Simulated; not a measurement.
# La3H: from a guess to a relaxed structure

Aim: relax a trial structure of La3H and see where it ends.

Computed with an electronic-structure code (DFT PBE, scalar-relativistic, plane waves, PAW, unless a step's input says otherwise).

**1. The starting structure**

The structure is cubic, space group Fm-3m (No. 225). The conventional cell has a = 6.883 Å, b = 6.883 Å, c = 6.883 Å, α = 90.00°, β = 90.00°, γ = 90.00°. La (site symmetry -43m) is surrounded by 4 La at 2.98 Å and 4 H at 2.98 Å. La (site symmetry m-3m) has 8 La at 2.98 Å as nearest neighbours. Around H (site symmetry m-3m) lie 8 La at 2.98 Å.

Coordinates:

```cif
data_structure
_symmetry_space_group_name_H-M 'P 1'
_symmetry_Int_Tables_number 1
_cell_length_a 4.8668
_cell_length_b 4.8668
_cell_length_c 4.8668
_cell_angle_alpha 60.000
_cell_angle_beta 60.000
_cell_angle_gamma 60.000
_cell_volume 81.51
loop_
_atom_site_label
_atom_site_type_symbol
_atom_site_fract_x
_atom_site_fract_y
_atom_site_fract_z
_atom_site_occupancy
La1 La 0.25000 0.25000 0.25000 1
La2 La 0.75000 0.75000 0.75000 1
La3 La 0.50000 0.50000 0.50000 1
H1 H 0.00000 0.00000 0.00000 1
```

The cell is invented: species swapped into a database cell of GdF3 (Fm-3m, No. 225), with H on the Gd sites and La on the F sites. Its size is a rough estimate.

**2. A first look at the guess**

input.yaml

```yaml
crystal:
  lattice:
    - [0.0, 3.44137186, 3.44137186]
    - [3.44137186, 0.0, 3.44137186]
    - [3.44137186, 3.44137186, 0.0]
  atoms:
    - { symbol: La, position: [0.25, 0.25, 0.25] }
    - { symbol: La, position: [0.75, 0.75, 0.75] }
    - { symbol: La, position: [0.5, 0.5, 0.5] }
    - { symbol: H, position: [0.0, 0.0, 0.0] }
basis:
  ecutwfc: 420
kpoints:
  mp_grid: { grid: [4, 4, 4] }
hamiltonian:
  xc: pbe
scf:
  occupations: { method: gaussian, width: 0.1 }
  lower_state_search: "off"
output:
  forces: true
  stress: true
  eigenvalues: true
```

Launch:

```
dft run input.yaml --threads 1 --pin off --max-ram 2048MiB --backend cpu --events-out ev --progress --plain --runs-dir out
```

Output, shortened:

```text
Warning: RAYON_NUM_THREADS=1 ignored (pool sized by the plan → 1); use --threads N
[...]
Pseudopotentials: kind: paw
Pseudopotential: La, paw, valence charge 11, recommended cutoff 420 eV (normal), La.paw
Pseudopotential: H, paw, valence charge 1, recommended cutoff 420 eV (normal), H.paw
Functional definition: PBE
[...]
Crystal: 4 atoms, lattice volume = 81.513 Å³
Basis set: ecut = 420 eV, 1639 PW (Γ), exchange–correlation on 72×72×72 points (8 copies of the dense FFT grid, shifted against one another)
Bands: 21, of which v1, the nominal top of the filled ones, is band 17 counted from 1 (16 counted from 0)
Symmetry: 48 space group operations
Space group: Fm-3m (ITA 225), of the structure as read, at distance tolerance 4.3e-5 Å
k-points: 8 of 64
[...]
SCF iter   1: F=—  HF=-18762.732040 eV  |F-HF|=—  |Δ(HF+E_count)|=         —  Δρ=8.11e-3  dr2=8.21e-2  ethr=1.77e-3  ⟨swp⟩=5.1  Hψ=865  notcnv=0
[...]
SCF iter   7: F=-18762.707466 eV  HF=-18762.707466 eV  |F-HF|=3.86e-9  |Δ(HF+E_count)|=  2.11e-10  Δρ=2.83e-6  dr2=7.14e-9  ethr=2.94e-10  ⟨swp⟩=7.4  Hψ=869  notcnv=0
[...]
SCF converged after 7 iterations
Free energy (F): -18762.707466 eV
[...]
E sigma→0 (E₀):  -18762.684858 eV
Entropy (-TS):   -0.045217 eV (-11.304 meV/atom)
Fermi energy:    15.770123 eV
[...]
--- Forces (eV/Å), atoms counted from 1 ---
  atom   1  La    -0.00000000    -0.00000000    -0.00000000
  atom   2  La    -0.00000000     0.00000000    -0.00000000
  atom   3  La     0.00000000     0.00000000     0.00000000
  atom   4  H     -0.00000000     0.00000000     0.00000000
[...]
--- Stress (GPa, compression-positive) ---
       14.281901      -0.000000       0.000000
        0.000000      14.281901       0.000000
       -0.000000      -0.000000      14.281901
  P = ⅓ Tr σ = 14.2819 GPa (142.819 kbar)
--- Band table (eV; the first three rows and the last of 8) ---
  k-point 0: bands = ["-17.5530", "-16.2397", "-15.6264", "-1.6573", "-1.6573", "-1.6573", "-1.2254", "-1.2254", "-1.2254", "1.0903", "1.0903", "1.0903", "10.9227", "12.8667", "12.8667", "16.0324", "16.0324", "16.0324", "17.4652", "17.4652", "17.4652"]
[...]
```

Run time: 1.7 s. Hardware: 1 thread of Arm Neoverse V1, shared host; peak memory 0.32 GiB.

The probe gives pressure 14.3 GPa, largest force 0.00 eV/Å, gap on this mesh none (metal). A guess like this is first relaxed loosely on the coarse mesh.

**3. Coarse relaxation**

input.yaml: that of step 2 with these lines changed.

```diff
@@ -23 +23,6 @@
   eigenvalues: true
+relax:
+  adjacent_minimum: "off"
+  f_tol: 0.04
+  max_steps: 70
+  cell: { stress_tol: 0.4 }
```

Launch:

```
dft run input.yaml --threads 1 --pin off --max-ram 2048MiB --backend cpu --events-out ev --progress --plain --runs-dir out
```

Output:

```text
Warning: RAYON_NUM_THREADS=1 ignored (pool sized by the plan → 1); use --threads N
Engine: dft, aarch64-unknown-linux-gnu
[... 4 set-up lines as earlier in the session ...]
  parameter kappa = 0.804
  parameter beta = 0.06672455060314922
  exchange = pbe_x(kappa = kappa, mu = beta*pi^2/3)
  correlation = pbe_c(beta = beta)
Crystal: 4 atoms, lattice volume = 81.513 Å³
Basis set: ecut = 420 eV, 1639 PW (Γ), exchange–correlation on 72×72×72 points (8 copies of the dense FFT grid, shifted against one another)
Bands: 21, of which v1, the nominal top of the filled ones, is band 17 counted from 1 (16 counted from 0)
[... 2 set-up lines as earlier in the session ...]
k-points: 8 of 64
Non-local potential: La, projectors of the file, l = 0: 3, l = 1: 2, l = 2: 2, l = 3: 3
Non-local potential: H, projectors of the file, l = 0: 2, l = 1: 1
PAW form: soft (Blöchl's): semilocal exchange-correlation on the pseudo side does not see the compensation charge
PAW one-centre angular grid: La, 590 points (default); XC on 64 Gauss nodes
PAW one-centre angular grid: H, 110 points (default); XC on 64 Gauss nodes
Initial density: superposition of atomic densities (neutral atoms: chi_scale 0, normalization atom), corrected by the library's trained network
Initial wavefunctions: pseudopotential atomic-orbital guess
Functional: x = pbe(κ = 0.804, μ = 0.2195149727645171), c = pbe(β = 0.06672455060314922)
SCF iter   1: F=—  HF=-18762.732040 eV  |F-HF|=—  |Δ(HF+E_count)|=         —  Δρ=8.11e-3  dr2=8.21e-2  ethr=1.77e-3  ⟨swp⟩=5.1  Hψ=865  notcnv=0
preconditioner: auto → Kerker (q_TF=auto, 2.358 Å⁻¹)  [metal: Δε(μ)=0.042 eV  Ē_g=11.897 eV  σ=0.100 eV  W_gap=0.23  n_scr=14 (ndim 8)  ℏωp=21.8 eV  f_vac=0.000  D(μ)=9.29/eV (n_scr^D=136)]
SCF iter   2: F=—  HF=-18762.711577 eV  |F-HF|=—  |Δ(HF+E_count)|=   2.05e-2  Δρ=3.50e-3  dr2=1.32e-2  ethr=2.42e-4  ⟨swp⟩=2.8  Hψ=390  notcnv=0
SCF iter   3: F=—  HF=-18762.707486 eV  |F-HF|=—  |Δ(HF+E_count)|=   4.09e-3  Δρ=6.73e-4  dr2=3.93e-4  ethr=3.88e-5  ⟨swp⟩=2.4  Hψ=315  notcnv=0
SCF iter   4: F=—  HF=-18762.707484 eV  |F-HF|=—  |Δ(HF+E_count)|=   1.99e-6  Δρ=1.99e-4  dr2=4.94e-5  ethr=1.16e-6  ⟨swp⟩=2.0  Hψ=231  notcnv=0
SCF iter   5: F=—  HF=-18762.707466 eV  |F-HF|=—  |Δ(HF+E_count)|=   1.79e-5  Δρ=5.70e-5  dr2=3.29e-6  ethr=1.45e-7  ⟨swp⟩=2.0  Hψ=230  notcnv=0
SCF iter   6: F=—  HF=-18762.707466 eV  |F-HF|=—  |Δ(HF+E_count)|=   2.86e-7  Δρ=1.23e-5  dr2=1.24e-7  ethr=9.69e-9  ⟨swp⟩=2.0  Hψ=275  notcnv=0
SCF iter   7: F=-18762.707466 eV  HF=-18762.707466 eV  |F-HF|=3.85e-9  |Δ(HF+E_count)|=  1.86e-10  Δρ=2.83e-6  dr2=7.13e-9  ethr=2.94e-10  ⟨swp⟩=7.5  Hψ=853  notcnv=0
SCF 1 converged in 7 iterations: F = -18762.707466 eV  dr2 = 7.13e-9
relax step   1: F+E_penalty+E_count = -18762.70746594 eV  Δ(F+E_penalty+E_count) = +0.000e0 eV  max|allowed force component| = 4.395e-17 eV/Å  Δτ_max = 0.0000 Å  P = +14.282 GPa  Ω = 81.513 Å³  (7 SCF iters, dr2 threshold 1.00e-7 eV, accepted)
Crystal: 4 atoms, lattice volume = 94.024 Å³
Basis set: ecut = 420 eV, 1837 PW (Γ), exchange–correlation on 72×72×72 points (8 copies of the dense FFT grid, shifted against one another)
Initial density: handed on by an earlier stage of this run
Initial wavefunctions: those handed on with the density
iter 1 solved again at ethr=4.99e-4 eV; its pass at ethr=3.10e-3 eV (dr2=1.70e-1 eV) is discarded
SCF iter   1: F=—  HF=-18763.458577 eV  |F-HF|=—  |Δ(HF+E_count)|=         —  Δρ=1.08e-2  dr2=1.73e-1  ethr=4.99e-4  ⟨swp⟩=1.4  Hψ=1356  notcnv=0
preconditioner: auto → Kerker (q_TF=auto, 2.303 Å⁻¹)  [metal: Δε(μ)=0.063 eV  Ē_g=11.897 eV  σ=0.100 eV  W_gap=0.33  n_scr=14 (ndim 8)  ℏωp=20.3 eV  f_vac=0.000  D(μ)=10.43/eV (n_scr^D=136)]
SCF iter   2: F=—  HF=-18763.418032 eV  |F-HF|=—  |Δ(HF+E_count)|=   4.05e-2  Δρ=6.10e-3  dr2=5.66e-2  ethr=4.99e-4  ⟨swp⟩=2.9  Hψ=225  notcnv=0
SCF iter   3: F=—  HF=-18763.401583 eV  |F-HF|=—  |Δ(HF+E_count)|=   1.64e-2  Δρ=1.39e-3  dr2=1.99e-3  ethr=1.66e-4  ⟨swp⟩=3.4  Hψ=326  notcnv=0
SCF iter   4: F=—  HF=-18763.401698 eV  |F-HF|=—  |Δ(HF+E_count)|=   1.14e-4  Δρ=3.57e-4  dr2=2.20e-4  ethr=5.86e-6  ⟨swp⟩=1.9  Hψ=245  notcnv=0
SCF iter   5: F=—  HF=-18763.401691 eV  |F-HF|=—  |Δ(HF+E_count)|=   6.65e-6  Δρ=9.35e-5  dr2=9.23e-6  ethr=6.47e-7  ⟨swp⟩=2.1  Hψ=259  notcnv=0
SCF iter   6: F=-18763.401692 eV  HF=-18763.401692 eV  |F-HF|=9.43e-8  |Δ(HF+E_count)|=   1.22e-6  Δρ=1.59e-5  dr2=3.04e-7  ethr=1.18e-9  ⟨swp⟩=7.1  Hψ=1175  notcnv=0
SCF 2 converged in 6 iterations: F = -18763.401692 eV  dr2 = 3.04e-7
relax step   2: F+E_penalty+E_count = -18763.40169222 eV  Δ(F+E_penalty+E_count) = -6.942e-1 eV  max|allowed force component| = 1.018e-16 eV/Å  Δτ_max = 0.0000 Å  P = +4.806 GPa  Ω = 94.024 Å³  energy of the carried Pulay correction = -2.137e-3 eV  (6 SCF iters, dr2 threshold 4.00e-7 eV, accepted)
Crystal: 4 atoms, lattice volume = 101.943 Å³
Basis set: ecut = 420 eV, 1989 PW (Γ), exchange–correlation on 72×72×72 points (8 copies of the dense FFT grid, shifted against one another)
iter 1 solved again at ethr=1.46e-4 eV; its pass at ethr=3.10e-3 eV (dr2=4.98e-2 eV) is discarded
SCF iter   1: F=—  HF=-18763.576285 eV  |F-HF|=—  |Δ(HF+E_count)|=         —  Δρ=5.80e-3  dr2=5.20e-2  ethr=1.46e-4  ⟨swp⟩=2.0  Hψ=1305  notcnv=0
preconditioner: auto → Kerker (q_TF=auto, 2.272 Å⁻¹)  [metal: Δε(μ)=0.062 eV  Ē_g=11.847 eV  σ=0.100 eV  W_gap=0.32  n_scr=14 (ndim 8)  ℏωp=19.5 eV  f_vac=0.000  D(μ)=10.14/eV (n_scr^D=136)]
SCF iter   2: F=—  HF=-18763.564650 eV  |F-HF|=—  |Δ(HF+E_count)|=   1.16e-2  Δρ=3.20e-3  dr2=1.64e-2  ethr=1.46e-4  ⟨swp⟩=2.9  Hψ=235  notcnv=0
SCF iter   3: F=—  HF=-18763.559934 eV  |F-HF|=—  |Δ(HF+E_count)|=   4.72e-3  Δρ=7.24e-4  dr2=6.74e-4  ethr=4.82e-5  ⟨swp⟩=2.6  Hψ=311  notcnv=0
SCF iter   4: F=—  HF=-18763.559945 eV  |F-HF|=—  |Δ(HF+E_count)|=   1.14e-5  Δρ=2.06e-4  dr2=8.78e-5  ethr=1.98e-6  ⟨swp⟩=2.0  Hψ=210  notcnv=0
SCF iter   5: F=—  HF=-18763.559959 eV  |F-HF|=—  |Δ(HF+E_count)|=   1.35e-5  Δρ=5.49e-5  dr2=4.72e-6  ethr=2.58e-7  ⟨swp⟩=2.2  Hψ=267  notcnv=0
SCF iter   6: F=-18763.559960 eV  HF=-18763.559960 eV  |F-HF|=1.54e-8  |Δ(HF+E_count)|=   8.60e-7  Δρ=1.04e-5  dr2=1.09e-7  ethr=1.18e-9  ⟨swp⟩=8.0  Hψ=1157  notcnv=0
SCF 3 converged in 6 iterations: F = -18763.559960 eV  dr2 = 1.09e-7
relax step   3: F+E_penalty+E_count = -18763.55995964 eV  Δ(F+E_penalty+E_count) = -1.583e-1 eV  max|allowed force component| = 8.327e-17 eV/Å  Δτ_max = 0.0000 Å  P = +1.923 GPa  Ω = 101.943 Å³  energy of the carried Pulay correction = -3.340e-3 eV  (6 SCF iters, dr2 threshold 4.00e-7 eV, accepted)
Crystal: 4 atoms, lattice volume = 108.004 Å³
Basis set: ecut = 420 eV, 2085 PW (Γ), exchange–correlation on 72×72×72 points (8 copies of the dense FFT grid, shifted against one another)
iter 1 solved again at ethr=9.27e-5 eV; its pass at ethr=3.10e-3 eV (dr2=3.15e-2 eV) is discarded
SCF iter   1: F=—  HF=-18763.614755 eV  |F-HF|=—  |Δ(HF+E_count)|=         —  Δρ=4.21e-3  dr2=3.10e-2  ethr=9.27e-5  ⟨swp⟩=2.0  Hψ=1363  notcnv=0
preconditioner: auto → Kerker (q_TF=auto, 2.250 Å⁻¹)  [metal: Δε(μ)=0.029 eV  Ē_g=11.788 eV  σ=0.100 eV  W_gap=0.16  n_scr=14 (ndim 8)  ℏωp=18.9 eV  f_vac=0.000  D(μ)=10.19/eV (n_scr^D=136)]
SCF iter   2: F=—  HF=-18763.608333 eV  |F-HF|=—  |Δ(HF+E_count)|=   6.42e-3  Δρ=2.28e-3  dr2=9.46e-3  ethr=9.10e-5  ⟨swp⟩=2.2  Hψ=209  notcnv=0
SCF iter   3: F=—  HF=-18763.605700 eV  |F-HF|=—  |Δ(HF+E_count)|=   2.63e-3  Δρ=5.51e-4  dr2=4.87e-4  ethr=2.78e-5  ⟨swp⟩=2.1  Hψ=234  notcnv=0
SCF iter   4: F=—  HF=-18763.605679 eV  |F-HF|=—  |Δ(HF+E_count)|=   2.16e-5  Δρ=1.80e-4  dr2=6.85e-5  ethr=1.43e-6  ⟨swp⟩=2.0  Hψ=292  notcnv=0
SCF iter   5: F=—  HF=-18763.605712 eV  |F-HF|=—  |Δ(HF+E_count)|=   3.34e-5  Δρ=4.22e-5  dr2=2.67e-6  ethr=2.01e-7  ⟨swp⟩=2.0  Hψ=231  notcnv=0
SCF iter   6: F=-18763.605713 eV  HF=-18763.605713 eV  |F-HF|=2.18e-8  |Δ(HF+E_count)|=   1.05e-6  Δρ=8.47e-6  dr2=5.73e-8  ethr=1.18e-9  ⟨swp⟩=10.4  Hψ=1131  notcnv=0
SCF 4 converged in 6 iterations: F = -18763.605713 eV  dr2 = 5.73e-8
relax step   4: F+E_penalty+E_count = -18763.60571334 eV  Δ(F+E_penalty+E_count) = -4.575e-2 eV  max|allowed force component| = 1.295e-16 eV/Å  Δτ_max = 0.0000 Å  P = +0.611 GPa  Ω = 108.004 Å³  energy of the carried Pulay correction = -4.194e-3 eV  (6 SCF iters, dr2 threshold 4.00e-7 eV, accepted)
Crystal: 4 atoms, lattice volume = 111.883 Å³
Basis set: ecut = 420 eV, 2133 PW (Γ), exchange–correlation on 72×72×72 points (8 copies of the dense FFT grid, shifted against one another)
iter 1 solved again at ethr=3.23e-5 eV; its pass at ethr=3.10e-3 eV (dr2=1.10e-2 eV) is discarded
SCF iter   1: F=—  HF=-18763.613947 eV  |F-HF|=—  |Δ(HF+E_count)|=         —  Δρ=2.41e-3  dr2=1.07e-2  ethr=3.23e-5  ⟨swp⟩=2.1  Hψ=1394  notcnv=0
preconditioner: auto → Kerker (q_TF=auto, 2.237 Å⁻¹)  [metal: Δε(μ)=0.054 eV  Ē_g=11.733 eV  σ=0.100 eV  W_gap=0.29  n_scr=14 (ndim 8)  ℏωp=18.6 eV  f_vac=0.000  D(μ)=10.17/eV (n_scr^D=136)]
SCF iter   2: F=—  HF=-18763.611677 eV  |F-HF|=—  |Δ(HF+E_count)|=   2.27e-3  Δρ=1.27e-3  dr2=3.13e-3  ethr=3.14e-5  ⟨swp⟩=2.0  Hψ=196  notcnv=0
SCF iter   3: F=—  HF=-18763.610792 eV  |F-HF|=—  |Δ(HF+E_count)|=   8.86e-4  Δρ=3.04e-4  dr2=1.75e-4  ethr=9.20e-6  ⟨swp⟩=2.4  Hψ=253  notcnv=0
SCF iter   4: F=—  HF=-18763.610817 eV  |F-HF|=—  |Δ(HF+E_count)|=   2.55e-5  Δρ=9.94e-5  dr2=2.26e-5  ethr=5.16e-7  ⟨swp⟩=2.1  Hψ=259  notcnv=0
SCF iter   5: F=—  HF=-18763.610815 eV  |F-HF|=—  |Δ(HF+E_count)|=   1.63e-6  Δρ=2.52e-5  dr2=8.82e-7  ethr=6.64e-8  ⟨swp⟩=2.1  Hψ=242  notcnv=0
SCF iter   6: F=-18763.610816 eV  HF=-18763.610816 eV  |F-HF|=1.06e-8  |Δ(HF+E_count)|=   3.80e-7  Δρ=4.41e-6  dr2=1.53e-8  ethr=1.18e-9  ⟨swp⟩=9.5  Hψ=1023  notcnv=0
SCF 5 converged in 6 iterations: F = -18763.610816 eV  dr2 = 1.53e-8
relax step   5: F+E_penalty+E_count = -18763.61081585 eV  Δ(F+E_penalty+E_count) = -5.103e-3 eV  max|allowed force component| = 8.674e-17 eV/Å  Δτ_max = 0.0000 Å  P = -0.144 GPa  Ω = 111.883 Å³  energy of the carried Pulay correction = -4.713e-3 eV  (6 SCF iters, dr2 threshold 4.00e-7 eV, accepted)
Basis set: ecut = 420 eV, 2133 PW (Γ), exchange–correlation on 80×80×80 points (8 copies of the dense FFT grid, shifted against one another)
Initial wavefunctions: pseudopotential atomic-orbital guess (no wavefunctions were taken with the density)
iter 1 solved again at ethr=2.97e-7 eV; its pass at ethr=3.10e-3 eV (dr2=1.01e-4 eV) is discarded
SCF iter   1: F=—  HF=-18763.631315 eV  |F-HF|=—  |Δ(HF+E_count)|=         —  Δρ=6.34e-4  dr2=6.37e-5  ethr=2.97e-7  ⟨swp⟩=4.1  Hψ=1383  notcnv=0
preconditioner: auto → Kerker (q_TF=auto, 2.237 Å⁻¹)  [metal: Δε(μ)=0.058 eV  Ē_g=11.728 eV  σ=0.100 eV  W_gap=0.30  n_scr=14 (ndim 8)  ℏωp=18.6 eV  f_vac=0.000  D(μ)=10.20/eV (n_scr^D=136)]
SCF iter   2: F=—  HF=-18763.631818 eV  |F-HF|=—  |Δ(HF+E_count)|=   5.03e-4  Δρ=3.35e-4  dr2=1.62e-5  ethr=1.87e-7  ⟨swp⟩=2.5  Hψ=209  notcnv=0
SCF iter   3: F=—  HF=-18763.632008 eV  |F-HF|=—  |Δ(HF+E_count)|=   1.90e-4  Δρ=2.11e-5  dr2=8.87e-8  ethr=4.77e-8  ⟨swp⟩=2.2  Hψ=281  notcnv=0
SCF iter   4: F=—  HF=-18763.632008 eV  |F-HF|=—  |Δ(HF+E_count)|=   3.20e-7  Δρ=3.26e-6  dr2=6.90e-9  ethr=2.61e-10  ⟨swp⟩=2.1  Hψ=306  notcnv=0
SCF iter   5: F=-18763.632008 eV  HF=-18763.632008 eV  |F-HF|=4.37e-11  |Δ(HF+E_count)|=   1.34e-8  Δρ=6.72e-7  dr2=5.33e-10  ethr=7.53e-12  ⟨swp⟩=6.4  Hψ=737  notcnv=0
SCF 6 converged in 5 iterations: F = -18763.632008 eV  dr2 = 5.33e-10
relax step   6: F+E_penalty+E_count = -18763.63200780 eV  Δ(F+E_penalty+E_count) = -2.119e-2 eV  max|allowed force component| = 8.211e-17 eV/Å  Δτ_max = 0.0000 Å  P = +0.159 GPa  Ω = 111.883 Å³  stress off target by 1.59e-1 GPa  SCF on the basis re-selected at this cell (its energy is not comparable with the rows above)  (5 SCF iters)
basis re-selected at this cell: Δ(F+E_penalty+E_count) = -2.119e-2 eV, ΔP = +0.304 GPa vs the last step (what re-selecting the basis moved, of the pressure what is left beyond the Pulay correction that the steps carried, after the strain that the cell walked since its last selection, with what the two solves' SCF thresholds leave and, on support functions, any second-order correction that the steps lacked; it is no measure of the basis error at this ecutwfc). The dense FFT grid was sized anew with the basis: this SCF ran on 40×40×40 points, the steps before it on 36×36×36, so part of this shift can come from that change (see relax.cell in the input reference). This SCF's stress stands 1.59e-1 GPa from its target on what of the cell is left free (relax.cell.stress_tol is 4.00e-1 GPa) and its largest allowed force component is 8.21e-17 eV/Å (relax.f_tol is 4.00e-2 eV/Å): within both
SCF converged after 5 iterations
Free energy (F): -18763.632008 eV
Harris-Foulkes:  -18763.632008 eV  (|F-HF|=4.37e-11)
Internal energy: -18763.580984 eV  (E = F + TS)
E sigma→0 (E₀):  -18763.606496 eV
Entropy (-TS):   -0.051024 eV (-12.756 meV/atom)
Fermi energy:    10.949267 eV
--- Per-component energies (eV) ---
  E_band       = -131.091467
  E_kinetic    = 597.710153
  E_local      = -1091.214068  (includes V_loc(G=0)·N_el)
  E_nonlocal   = 286.205899
  E_hartree    = 360.476037
  E_xc         = -427.915595
  E_vxc        = -455.914186  (∫ρ·V_xc dr)
  E_paw        = -16248.623736  (= ΣΔE_a)
  E_vpaw       = -188.830125  (= ΣTr[D̂ρ^β])
  E_aug_tail   = -0.000875  (compensation charges beyond the density's cutoff)
  E_ewald      = -2240.218799
  E_smearing   = -0.051024  (= −TS)
  E_closure    = 0.000000  (closes the sum)
  Σ components = -18763.632008   (vs F -18763.632008, Δ=0.00e0)
--- Forces (eV/Å), atoms counted from 1 ---
  atom   1  La    -0.00000000    -0.00000000    -0.00000000
  atom   2  La     0.00000000     0.00000000     0.00000000
  atom   3  La     0.00000000    -0.00000000     0.00000000
  atom   4  H      0.00000000     0.00000000    -0.00000000
  max |Σ_I F_I| component: 5.09e-17 eV/Å
--- Stress (GPa, compression-positive) ---
        0.159269       0.000000       0.000000
        0.000000       0.159269       0.000000
        0.000000      -0.000000       0.159269
  P = ⅓ Tr σ = 0.1593 GPa (1.593 kbar)
--- Band table (eV; the first three rows and the last of 8) ---
  k-point 0: bands = ["-22.0000", "-21.5938", "-21.2712", "-6.0024", "-6.0024", "-6.0024", "-5.7637", "-5.7637", "-5.7637", "-4.6491", "-4.6491", "-4.6491", "6.7587", "9.2363", "9.2363", "11.1766", "11.1766", "11.1766", "11.5088", "12.2659", "12.2659"]
  k-point 1: bands = ["-21.9206", "-21.6183", "-21.3356", "-6.1993", "-6.1766", "-6.1766", "-5.6038", "-5.6038", "-5.3785", "-4.8224", "-4.6219", "-4.6219", "7.2448", "9.6277", "9.6277", "10.1813", "11.1097", "11.1097", "11.3358", "12.2128", "12.2128"]
  k-point 2: bands = ["-21.7916", "-21.6779", "-21.4145", "-6.2780", "-6.2780", "-6.1432", "-5.5239", "-5.5239", "-5.4889", "-4.7435", "-4.5869", "-4.5869", "7.6410", "10.1778", "10.1778", "10.2302", "10.8961", "11.0973", "11.0973", "11.6481", "11.6481"]
  k-point 7: bands = ["-21.6764", "-21.6764", "-21.5369", "-6.6108", "-6.1674", "-6.1674", "-5.8167", "-5.1584", "-5.1400", "-4.7145", "-4.7145", "-4.5703", "7.4709", "9.7830", "9.7830", "10.4436", "11.0847", "11.4878", "11.4878", "11.8137", "11.8401"]
--- Relaxed structure (5 steps of the walk, 5 accepted, 1 SCFs on fresh bases) ---
  F+E_penalty+E_count = -18763.63200780 eV   max|allowed force component| = 8.211e-17 eV/Å   (the final SCF, on the basis selected at the relaxed cell)
  cell:  # Å, volume = 111.8834 Å³
    - [-6.114446500605002e-34, 3.8245346171489167, 3.8245346171489167]
    - [3.8245346171489167, 6.623983703894561e-34, 3.8245346171489167]
    - [3.8245346171489167, 3.8245346171489167, 1.5795653301976327e-33]
  atoms:
    - { symbol: La, position: [0.25, 0.25, 0.25] }
    - { symbol: La, position: [0.7500000000000001, 0.7500000000000001, 0.7500000000000001] }
    - { symbol: La, position: [0.5, 0.5, 0.5] }
    - { symbol: H, position: [1.7579842685852734e-34, 3.333794001565849e-35, 1.609694196603054e-34] }
```

It took 11 s on 1 thread of Arm Neoverse V1, shared host; peak memory 0.36 GiB.

Relaxation path:

```
step  energy from step 1 (eV/cell)  largest force component (eV/Å)  pressure (GPa)  volume (Å³)
   1                        0.0000                          0.0000           14.28        81.51
   2                       -0.6942                          0.0000            4.81        94.02
   3                       -0.8525                          0.0000            1.92       101.94
   4                       -0.8982                          0.0000            0.61       108.00
   5                       -0.9034                          0.0000           -0.14       111.88
   6                       -0.9245                          0.0000            0.16       111.88
```

Step 1 is the start. Step 6 repeats the geometry before it on a plane-wave basis chosen anew for that cell, so its energy need not be comparable with the rows above.

Lengths and angles in the start's conventional setting:

|  | before | after | change |
| --- | --- | --- | --- |
| a (Å) | 6.883 | 7.649 | +11.1 % |
| b (Å) | 6.883 | 7.649 | +11.1 % |
| c (Å) | 6.883 | 7.649 | +11.1 % |
| volume (Å³/atom) | 20.38 | 27.97 | +37.3 % |
| shortest distance (Å) | 2.980 | 3.312 | +11.1 % |
| space group (0.01 Å) | Fm-3m | Fm-3m | same |

The run keeps the 48 symmetry operations of the start, so it could not have lowered the symmetry.

(Part 1 of 2 ends here.)
